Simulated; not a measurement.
**Fe2Ge (P6_3/mmc): Heisenberg exchange couplings in Python**

The task is the Heisenberg exchange couplings, for Fe2Ge (P6_3/mmc).

Computed with an electronic-structure code through its Python package. Level of theory: DFT PBEsol, plane waves, PAW.

### 1 Starting point

It takes space group P6_3/mmc (No. 194, hexagonal). Conventional cell: a = 4.133 Å, b = 4.133 Å, c = 5.009 Å, α = 90.00°, β = 90.00°, γ = 120.00°. Fe (site symmetry -3m) has 8 Fe at 2.50 to 2.69 Å and 6 Ge at 2.69 Å in its first shell of neighbours. Fe (site symmetry -6m2) has 5 Ge at 2.39 to 2.50 Å and 6 Fe at 2.69 Å in its first shell of neighbours. Around Ge (site symmetry -6m2) lie 11 Fe at 2.39 to 2.69 Å.

fe2ge.xyz, read by the script:

```xyz
6
Lattice="4.13286814 0.0 0.0 -2.06643407 3.5791688 0.0 0.0 0.0 5.008752" Properties=species:S:1:pos:R:3:initial_magmoms:R:1 pbc="T T T"
Fe    0.00000000    0.00000000    0.00000000  3.50
Fe    0.00000000    0.00000000    2.50437600  3.50
Fe    2.06643409    1.19305625    3.75656400  3.50
Fe   -0.00000002    2.38611254    1.25218800  3.50
Ge    2.06643409    1.19305625    1.25218800  0.00
Ge   -0.00000002    2.38611254    3.75656400  0.00
```

### 2 The code

The input, fe2ge.py:

```python
"""Heisenberg exchange couplings of Fe2Ge."""

import dft as az
import numpy as np

system = az.Crystal.from_extxyz("fe2ge.xyz")

calc = (
    system.calculation()
    .spin(az.SpinTreatment.COLLINEAR)
    .basis(450)
    .occupations("fermi_dirac")
    .kpoints(7, 7, 5, center="gamma")
    .functional("pbesol")
    .eigenstates(nscf_kmesh=(6, 6, 5))
    .exchange_couplings(magnetic=["Fe"])
)
couplings = calc.run().exchange_couplings().to_plain()
for atom in couplings["atoms"]:
    print(atom["site"]["symbol"], atom["role"], "moment", round(atom["moment_mub"], 3), "muB")
shells = {}
for pair in couplings["pairs"]:
    key = (pair["site"], pair["partner"], round(float(np.linalg.norm(pair["displacement_ang"])), 2))
    shells.setdefault(key, []).append(1000 * pair["coupling_ev"])
print("site partner distance (A)  count  mean J (meV)")
for (i, j, d), values in sorted(shells.items(), key=lambda item: item[0][2])[:10]:
    print(f"{i:4d} {j:7d} {d:12.2f} {len(values):6d} {np.mean(values):13.3f}")
print("mean-field order:", couplings["mean_field_order"])
```

### 3 The input behind the calls

The package turns the script's settings into the engine's input:

```yaml
crystal:
  lattice:
    - [4.13286814, 0.0, 0.0]
    - [-2.06643407, 3.5791688, 0.0]
    - [0.0, 0.0, 5.008752]
  atoms:
    - { symbol: Fe, position: [0.0, 0.0, 0.0], spin: 3.5 }
    - { symbol: Fe, position: [0.0, 0.0, 0.5], spin: 3.5 }
    - { symbol: Fe, position: [0.6666666691776336, 0.33333332867675863, 0.75], spin: 3.5 }
    - { symbol: Fe, position: [0.33333332942539395, 0.6666666685292965, 0.25], spin: 3.5 }
    - { symbol: Ge, position: [0.6666666691776336, 0.33333332867675863, 0.25], spin: 0.0 }
    - { symbol: Ge, position: [0.33333332942539395, 0.6666666685292965, 0.75], spin: 0.0 }
basis:
  ecutwfc: 450.0
kpoints:
  mp_grid:
    grid: [7, 7, 5]
    shift: [0.0, 0.0, 0.0]
hamiltonian:
  xc: pbesol
magnetization:
  spin_polarized: true
scf:
  occupations:
    method: fermi_dirac
output:
  eigenstates:
    nscf_kmesh:
      grid: [6, 6, 5]
    exchange_couplings:
      magnetic:
        - { species: Fe }
```

### 4 The run

Run with:

```sh
> python fe2ge.py
```

Log:

```text
Fe magnetic moment 2.45 muB
Fe magnetic moment 2.45 muB
Fe magnetic moment 1.44 muB
Fe magnetic moment 1.44 muB
Ge relaxed moment -0.008 muB
Ge relaxed moment -0.008 muB
site partner distance (A)  count  mean J (meV)
   0       1         2.50      2        50.876
   1       0         2.50      2        50.876
   0       2         2.69      3        12.968
   0       3         2.69      3        12.968
   1       2         2.69      3        12.968
   1       3         2.69      3        12.968
   2       0         2.69      3        12.968
   2       1         2.69      3        12.968
   3       0         2.69      3        12.968
   3       1         2.69      3        12.968
mean-field order: {'temperature_k': 1007.7874335632506, 'q_frac': [0.0, 0.0, 0.0]}
```

Run time: 5.1 min. Hardware: 1 thread of Arm Neoverse V1, shared host; peak memory 0.95 GiB.

### 5 Size and end state of the run

The report of the run holds:

```csv
item,value
SCF cycles in all,16
k-points solved,24
plane waves,1607
bands,64
valence electrons,92
free energy (eV),-26302.88161
Fermi level (eV),17.514
```

### 6 Outcome

| quantity | value |
| --- | --- |
| free energy | -26302.8816 eV (-4383.8136 eV/atom) |
| gap on the mesh | none |
| moment, net / absolute | 7.70 / 8.27 μB per cell |

**Reading.** Filled and empty levels meet on the mesh: no gap at this level. Reading the output:
- Other magnetic orders than the one started from may lie lower.
- The mesh is modest for a metal, so energies can be off by several to tens of meV an atom and pressures by half a GPa or more; differences at equal mesh fare better.
- This cell is a computed structure, which may not be the phase found in nature.
- Couplings oscillate with the k-mesh and hold for small turns from this magnetic state; mean-field temperatures overestimate ordering, and where the couplings favour a wavevector other than zero the state started from isn't the stable order.
